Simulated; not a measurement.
# Zr2TiO6: a closer look at a trial structure

This session takes a relaxed cell of Zr2TiO6 and sets out to locate the band edges and the effective masses and see how the gap depends on the level of theory.

Program: an electronic-structure code. Level of theory: DFT PBE, scalar-relativistic, plane waves, PAW, unless a step names another level. These are calculated values, not measurements.

2 further runs of the same task are left out: 1 that didn't finish, 1 set aside as unsound or not needed. Runs told in other sessions of the task aren't counted.

## 1. The system as given

The structure is monoclinic, space group C2 (No. 5). Conventional cell: a = 14.923 Å, b = 3.240 Å, c = 4.914 Å, α = 90.00°, β = 92.71°, γ = 90.00°. Zr (site symmetry 1) is surrounded by 6 O at 2.08 to 2.14 Å. Around Ti (site symmetry 2) lie 4 O at 1.83 to 1.95 Å. Around O (site symmetry 1) lie 1 Ti at 1.83 Å and 1 Zr at 2.10 Å. O (site symmetry 1) has 3 Zr at 2.08 to 2.13 Å in its first shell of neighbours. Around O (site symmetry 1) lie 1 Ti at 1.95 Å and 2 Zr at 2.12 to 2.14 Å.

Structure file:

```cif
data_structure
_symmetry_space_group_name_H-M 'C2'
_symmetry_Int_Tables_number 5
_cell_length_a 14.9228
_cell_length_b 3.2401
_cell_length_c 4.9135
_cell_angle_alpha 90.000
_cell_angle_beta 92.707
_cell_angle_gamma 90.000
_cell_volume 237.31
loop_
_atom_site_label
_atom_site_type_symbol
_atom_site_symmetry_multiplicity
_atom_site_Wyckoff_symbol
_atom_site_fract_x
_atom_site_fract_y
_atom_site_fract_z
_atom_site_occupancy
Zr1 Zr 4 c 0.34605 0.00703 0.49318 1
Ti1 Ti 2 a 0.00000 0.91222 0.00000 1
O1 O 4 c 0.43979 0.01787 0.18693 1
O2 O 4 c 0.27829 0.50951 0.31026 1
O3 O 4 c 0.09320 0.00952 0.28547 1
```

The cell was relaxed beforehand at this level, from a generated guess; it is a trial structure. At a tolerance of 0.02 Å it has space group C2 (No. 5); it has 13.18 Å³/atom, an uncorrected energy of -3.20 eV/atom over the elements and, on its mesh, gap 3.24 eV.

## 2. Seeking the band edges over the whole zone

Contents of input.yaml:

```yaml
crystal:
  lattice:
    - [7.461381492, -1.6200463354, 0.0]
    - [7.461381492, 1.6200463354, 0.0]
    - [-0.2320768966, 0.0, 4.908041742]
  atoms:
    - { symbol: Zr, position: [0.3390190666, 0.3530768795, 0.4931762218] }
    - { symbol: Zr, position: [0.6469231205, 0.6609809334, 0.5068237782] }
    - { symbol: Ti, position: [0.0877759151, 0.9122240849, 0.0] }
    - { symbol: O, position: [0.4219233668, 0.4576561813, 0.1869340918] }
    - { symbol: O, position: [0.7687763792, 0.787804093, 0.3102598087] }
    - { symbol: O, position: [0.0836823027, 0.1027136814, 0.2854703657] }
    - { symbol: O, position: [0.8972863186, 0.9163176973, 0.7145296343] }
    - { symbol: O, position: [0.212195907, 0.2312236208, 0.6897401913] }
    - { symbol: O, position: [0.5423438187, 0.5780766332, 0.8130659082] }
basis:
  ecutwfc: 420
kpoints:
  mp_grid: { grid: [8, 8, 6] }
  band_path: { path: [VBM, CBM], npoints: 2 }
hamiltonian:
  xc: pbe
scf:
  occupations: { method: gaussian, width: 0.02 }
output:
  forces: false
  stress: false
  eigenvalues: true
checkpoint:
  read: start.run
  write: ck
  compress: false
  write_wavefunctions: false
  write_every: 100000
```

Launch:

```
$ dft run input.yaml --threads 4 --pin off --max-ram 8192MiB --backend cpu --events-out ev --progress --plain --runs-dir out
```

Log (excerpt; [...] marks lines left out):

```text
Warning: checkpoint.read: basis.xc_grid differs: saved 2, current 1 (points along each axis for each point of the dense box; where the key is left out runs that use forces, runs that use the stress, dielectric runs by a finite field, finite-displacement phonons, runs of [...]
Warning: RAYON_NUM_THREADS=4 ignored (pool sized by the plan → 4); use --threads N
[...]
Pseudopotentials: kind: paw
Pseudopotential: Zr, paw, valence charge 12, recommended cutoff 420 eV (normal), Zr.paw
Pseudopotential: Ti, paw, valence charge 12, recommended cutoff 420 eV (normal), Ti.paw
Pseudopotential: O, paw, valence charge 6, recommended cutoff 420 eV (normal), O.paw
Functional definition: PBE
[...]
Crystal: 9 atoms, lattice volume = 118.655 Å³
Basis set: ecut = 420 eV, 2347 PW (Γ), FFT grids on a1−a2, a2, a3
Bands: 45, of which v1, the nominal top of the filled ones, is band 36 counted from 1 (35 counted from 0)
Symmetry: 2 space group operations
Space group: C2 (ITA 5), of the structure as read, at distance tolerance 4.9e-5 Å
k-points: 114 of 384 (time reversal used)
[...]
SCF iter   1: F=—  HF=-14285.933371 eV  |F-HF|=—  |Δ(HF+E_count)|=         —  Δρ=5.62e-6  dr2=3.43e-8  ethr=9.64e-9  ⟨swp⟩=4.4  Hψ=37574  notcnv=0
[...]
SCF iter   2: F=-14285.933371 eV  HF=-14285.933371 eV  |F-HF|=2.22e-9  |Δ(HF+E_count)|=   1.54e-9  Δρ=2.27e-6  dr2=6.38e-9  ethr=4.76e-11  ⟨swp⟩=5.3  Hψ=13502  notcnv=0
[...]
NSCF: frozen V_eff on 68 k-points
NSCF: frozen V_eff on 68 k-points
NSCF: frozen V_eff on 68 k-points
NSCF: frozen V_eff on 68 k-points
NSCF: frozen V_eff on 68 k-points
NSCF: frozen V_eff on 17 k-points
NSCF: frozen V_eff on 22 k-points
NSCF: frozen V_eff on 60 k-points
NSCF: frozen V_eff on 25 k-points
NSCF: frozen V_eff on 25 k-points
NSCF: frozen V_eff on 4 k-points
NSCF: frozen V_eff on 10 k-points
NSCF: frozen V_eff on 4 k-points
NSCF: frozen V_eff on 3 k-points
SCF converged after 2 iterations
Free energy (F): -14285.933371 eV
[...]
E sigma→0 (E₀):  -14285.933371 eV
Fermi energy:    9.024501 eV
[...]
--- Band table (eV; the first three rows and the last of 114) ---
[...]
```

Wall time 41 s (4 threads of Arm Neoverse V2, shared host); peak memory 0.7 GiB.

start.run is the saved state of the run that this one goes on from.

## 3. Levels beside the edges

Changes to input.yaml since step 2:

```diff
@@ -19,3 +19,2 @@
   mp_grid: { grid: [8, 8, 6] }
-  band_path: { path: [VBM, CBM], npoints: 2 }
 hamiltonian:
@@ -28,2 +27,35 @@
   eigenvalues: true
+  eigenstates:
+    kpoints:
+      - [0.25, 0.25, 0.005208]
+      - [0.273750315, 0.273750315, 0.004469276]
+      - [0.226249685, 0.226249685, 0.005946724]
+      - [0.244843232, 0.255156768, 0.005208]
+      - [0.255156768, 0.244843232, 0.005208]
+      - [0.25, 0.25, 0.020830782]
+      - [0.25, 0.25, -0.010414782]
+      - [0.263147623, 0.270440394, 0.004685643]
+      - [0.236852377, 0.229559606, 0.005730357]
+      - [0.266794009, 0.266794009, 0.015732619]
+      - [0.233205991, 0.233205991, -0.005316619]
+      - [0.246353615, 0.253646385, 0.016254975]
+      - [0.253646385, 0.246353615, -0.005838975]
+      - [0.26073499, 0.266689512, 0.013801315]
+      - [0.23926501, 0.233310488, -0.003385315]
+      - [0.0, 0.5, 0.5]
+      - [0.023750315, 0.523750315, 0.499261276]
+      - [-0.023750315, 0.476249685, 0.500738724]
+      - [-0.005156768, 0.505156768, 0.5]
+      - [0.005156768, 0.494843232, 0.5]
+      - [0.0, 0.5, 0.515622782]
+      - [0.0, 0.5, 0.484377218]
+      - [0.013147623, 0.520440394, 0.499477643]
+      - [-0.013147623, 0.479559606, 0.500522357]
+      - [0.016794009, 0.516794009, 0.510524619]
+      - [-0.016794009, 0.483205991, 0.489475381]
+      - [-0.003646385, 0.503646385, 0.511046975]
+      - [0.003646385, 0.496353615, 0.488953025]
+      - [0.01073499, 0.516689512, 0.508593315]
+      - [-0.01073499, 0.483310488, 0.491406685]
+    e_range: [-4.736291, 4.736291]
 checkpoint:
```

Launch:

```
$ dft run input.yaml --threads 4 --pin off --max-ram 8192MiB --backend cpu --events-out ev --progress --plain --runs-dir out
```

Log:

```text
Warning: checkpoint.read: basis.xc_grid differs: saved 2, current 1 (points along each axis for each point of the dense box; where the key is left out runs that use forces, runs that use the stress, dielectric runs by a finite field, finite-displacement phonons, runs of phonons.displacement_patterns under a GGA or a meta-GGA, phonons by method: dfpt, dielectric runs by the response, runs on support functions, runs on PAW files under a meta-GGA or a hybrid on one, runs at kind: all_electron or under a hybrid on a GGA, runs under a text's formulas of a gradient, and runs on PAW files that evaluate rPW86 or Becke's exchange or LYP's correlation can take a finer level, which can go by the root key accuracy; a number is taken as typed: the saved number, typed, holds this deck to the state's level, where the deck is accepted there); the SCF iterates at this deck's level from the saved density; a trajectory continued from that state goes on on another energy surface; basis.xc_grid: 2, typed and accepted, keeps it on the saved one
Warning: RAYON_NUM_THREADS=4 ignored (pool sized by the plan → 4); use --threads N
basis.fft_grid_basis auto: the FFT boxes are laid along the combinations [[1, -1, 0], [0, 1, 0], [0, 0, 1]] of the cell's own vectors, 3.240, 7.635 and 4.914 Å long. The dense box has 24×54×36 points. Along the cell's own vectors, as sized, it would have 54×54×36, 2.25 times as many. Of the 2 symmetry operations that the crystal satisfies within crystal.symmetry.tolerance (time reversal apart; of a slab, those that keep its plane) the dense box along the cell's own vectors carries 2, and the one as laid loses 1 of those. basis.fft_grid_basis: typed keeps the cell's own vectors: state it where this run's energies or levels are differenced outside the engine with another run's, or held beside a run that keeps those vectors.
Engine: dft, aarch64-unknown-linux-gnu
Pseudopotentials: kind: paw
Pseudopotential: Zr, paw, valence charge 12, recommended cutoff 420 eV (normal), Zr.paw
Pseudopotential: Ti, paw, valence charge 12, recommended cutoff 420 eV (normal), Ti.paw
Pseudopotential: O, paw, valence charge 6, recommended cutoff 420 eV (normal), O.paw
Functional definition: PBE
  parameter kappa = 0.804
  parameter beta = 0.06672455060314922
  exchange = pbe_x(kappa = kappa, mu = beta*pi^2/3)
  correlation = pbe_c(beta = beta)
Crystal: 9 atoms, lattice volume = 118.655 Å³
Basis set: ecut = 420 eV, 2347 PW (Γ), FFT grids on a1−a2, a2, a3
Bands: 45, of which v1, the nominal top of the filled ones, is band 36 counted from 1 (35 counted from 0)
Symmetry: 2 space group operations
Space group: C2 (ITA 5), of the structure as read, at distance tolerance 4.9e-5 Å
k-points: 114 of 384 (time reversal used)
Non-local potential: Zr, projectors of the file, l = 0: 3, l = 1: 2, l = 2: 2, l = 3: 2
Non-local potential: Ti, projectors of the file, l = 0: 3, l = 1: 2, l = 2: 3, l = 3: 1
Non-local potential: O, projectors of the file, l = 0: 2, l = 1: 2, l = 2: 1
PAW form: soft (Blöchl's): semilocal exchange-correlation on the pseudo side does not see the compensation charge
PAW one-centre angular grid: Zr, 590 points (default); XC on 64 Gauss nodes
PAW one-centre angular grid: Ti, 590 points (default); XC on 64 Gauss nodes
PAW one-centre angular grid: O, 110 points (default); XC on 64 Gauss nodes
Initial density: read from a saved state, or passed on in memory by an earlier SCF of this step, an earlier step, the calling program or the single point that the run made first
Initial wavefunctions: pseudopotential atomic-orbital guess
Functional: x = pbe(κ = 0.804, μ = 0.2195149727645171), c = pbe(β = 0.06672455060314922)
iter 1 solved again at ethr=9.64e-9 eV; its pass at ethr=3.10e-3 eV (dr2=6.94e-6 eV) is discarded
SCF iter   1: F=—  HF=-14285.933371 eV  |F-HF|=—  |Δ(HF+E_count)|=         —  Δρ=5.62e-6  dr2=3.43e-8  ethr=9.64e-9  ⟨swp⟩=4.4  Hψ=37574  notcnv=0
preconditioner: auto → Resta (q_TF=auto, 2.510 Å⁻¹)  ε∞=4.4  [insulator: Δε(μ)=3.236 eV  Ē_g=14.254 eV  σ=0.020 eV  W_gap=1.00  n_scr=30 (ndim 8)  ℏωp=26.4 eV  f_vac=0.090  D(μ)=0.00/eV (n_scr^D=0)  ε∞_Penn≈4.4]
SCF iter   2: F=-14285.933371 eV  HF=-14285.933371 eV  |F-HF|=2.22e-9  |Δ(HF+E_count)|=   1.54e-9  Δρ=2.27e-6  dr2=6.38e-9  ethr=4.76e-11  ⟨swp⟩=5.3  Hψ=13502  notcnv=0
SCF 1 converged in 2 iterations: F = -14285.933371 eV  dr2 = 6.38e-9
NSCF: frozen V_eff on 30 k-points
SCF converged after 2 iterations
Free energy (F): -14285.933371 eV
Harris-Foulkes:  -14285.933371 eV  (|F-HF|=2.22e-9)
Internal energy: -14285.933371 eV  (E = F + TS)
E sigma→0 (E₀):  -14285.933371 eV
Fermi energy:    9.024501 eV
--- Per-component energies (eV) ---
  E_band       = -543.178010
  E_kinetic    = 1992.344411
  E_local      = -5058.659078  (includes V_loc(G=0)·N_el)
  E_nonlocal   = 441.330430
  E_hartree    = 1846.589538
  E_xc         = -867.576650
  E_vxc        = -1073.705935  (∫ρ·V_xc dr)
  E_paw        = -7898.441361  (= ΣΔE_a)
  E_vpaw       = -537.680517  (= ΣTr[D̂ρ^β])
  E_aug_tail   = 0.014932  (compensation charges beyond the density's cutoff)
  E_ewald      = -4741.535593
  E_smearing   = -0.000000  (= −TS)
  E_closure    = 0.000000  (closes the sum)
  Σ components = -14285.933371   (vs F -14285.933371, Δ=0.00e0)
--- Band table (eV; the first three rows and the last of 114) ---
  k-point 0: bands = ["-48.8658", "-40.0667", "-40.0213", "-25.1874", "-25.1083", "-25.0723", "-18.6116", "-18.3154", "-18.1772", "-18.0307", "-17.9228", "-17.8360", "-9.6316", "-8.9928", "-8.7214", "-8.5141", "-8.1688", "-7.9699", "3.1161", "3.3392", "3.5271", "3.6907", "3.8997", "4.1796", "4.4055", "4.9195", "5.1852", "5.6214", "5.7070", "5.7704", "6.0202", "6.5506", "6.7184", "6.8787", "7.1183", "7.3740", "10.7328", "10.8696", "11.0901", "11.5813", "11.9287", "12.0643", "12.8916", "12.9420", "13.0440"]
  k-point 1: bands = ["-48.8658", "-40.0666", "-40.0212", "-25.1876", "-25.1083", "-25.0724", "-18.6102", "-18.3185", "-18.1781", "-18.0310", "-17.9228", "-17.8359", "-9.5813", "-9.0336", "-8.7379", "-8.5007", "-8.1545", "-7.9889", "3.1143", "3.3499", "3.4956", "3.7442", "3.9150", "4.2191", "4.3952", "4.8998", "5.2931", "5.6387", "5.7077", "5.8728", "6.0691", "6.4456", "6.5625", "6.8603", "7.0447", "7.2451", "10.7295", "10.8635", "11.1503", "11.5518", "11.9494", "12.1103", "12.8472", "12.9731", "13.1404"]
  k-point 2: bands = ["-48.8658", "-40.0666", "-40.0212", "-25.1879", "-25.1083", "-25.0727", "-18.6076", "-18.3247", "-18.1799", "-18.0316", "-17.9226", "-17.8358", "-9.4555", "-9.1282", "-8.7682", "-8.4783", "-8.1770", "-7.9859", "3.0473", "3.3169", "3.4853", "3.9250", "4.0743", "4.2973", "4.3621", "4.9300", "5.4370", "5.5401", "5.6485", "5.9601", "6.1308", "6.3566", "6.5157", "6.7685", "6.8639", "6.9394", "10.6963", "10.8306", "11.3427", "11.5524", "11.9869", "12.2058", "12.7034", "12.9366", "13.4109"]
  k-point 113: bands = ["-48.8658", "-40.0664", "-40.0213", "-25.1880", "-25.1082", "-25.0728", "-18.6008", "-18.3210", "-18.1876", "-18.0390", "-17.9228", "-17.8355", "-9.2680", "-9.1147", "-8.9980", "-8.5564", "-8.0287", "-8.0223", "2.9344", "3.4064", "3.6053", "3.8757", "4.1406", "4.3790", "4.4595", "5.1390", "5.1694", "5.5051", "5.6077", "5.6446", "6.0728", "6.1536", "6.6608", "6.7552", "6.9023", "7.1354", "10.7790", "10.7939", "11.3188", "11.4725", "11.9879", "12.1555", "12.9775", "13.0638", "13.3533"]
```

Wall time 16 s (4 threads of Arm Neoverse V2, shared host); peak memory 0.7 GiB.

The search puts the valence top at k = (0.250, 0.250, 0.005) and the conduction bottom at (0.000, 0.500, 0.500), 3.24 eV apart.

Curvature masses (electron masses; step 0.02 1/Å; n/a where the band is flat or the point is no extremum):

| carrier | band | x | y | z | [110] | [101] | [011] | [111] |
| --- | --- | --- | --- | --- | --- | --- | --- | --- |
| hole | 36 | 2.70 | 2.27 | 1.55 | 2.43 | 1.93 | 1.85 | 2.00 |
| electron | 37 | n/a | 2.17 | 3.28 | 5.00 | 6.50 | 1.93 | 3.12 |

(Continued in part 2 of 2.)
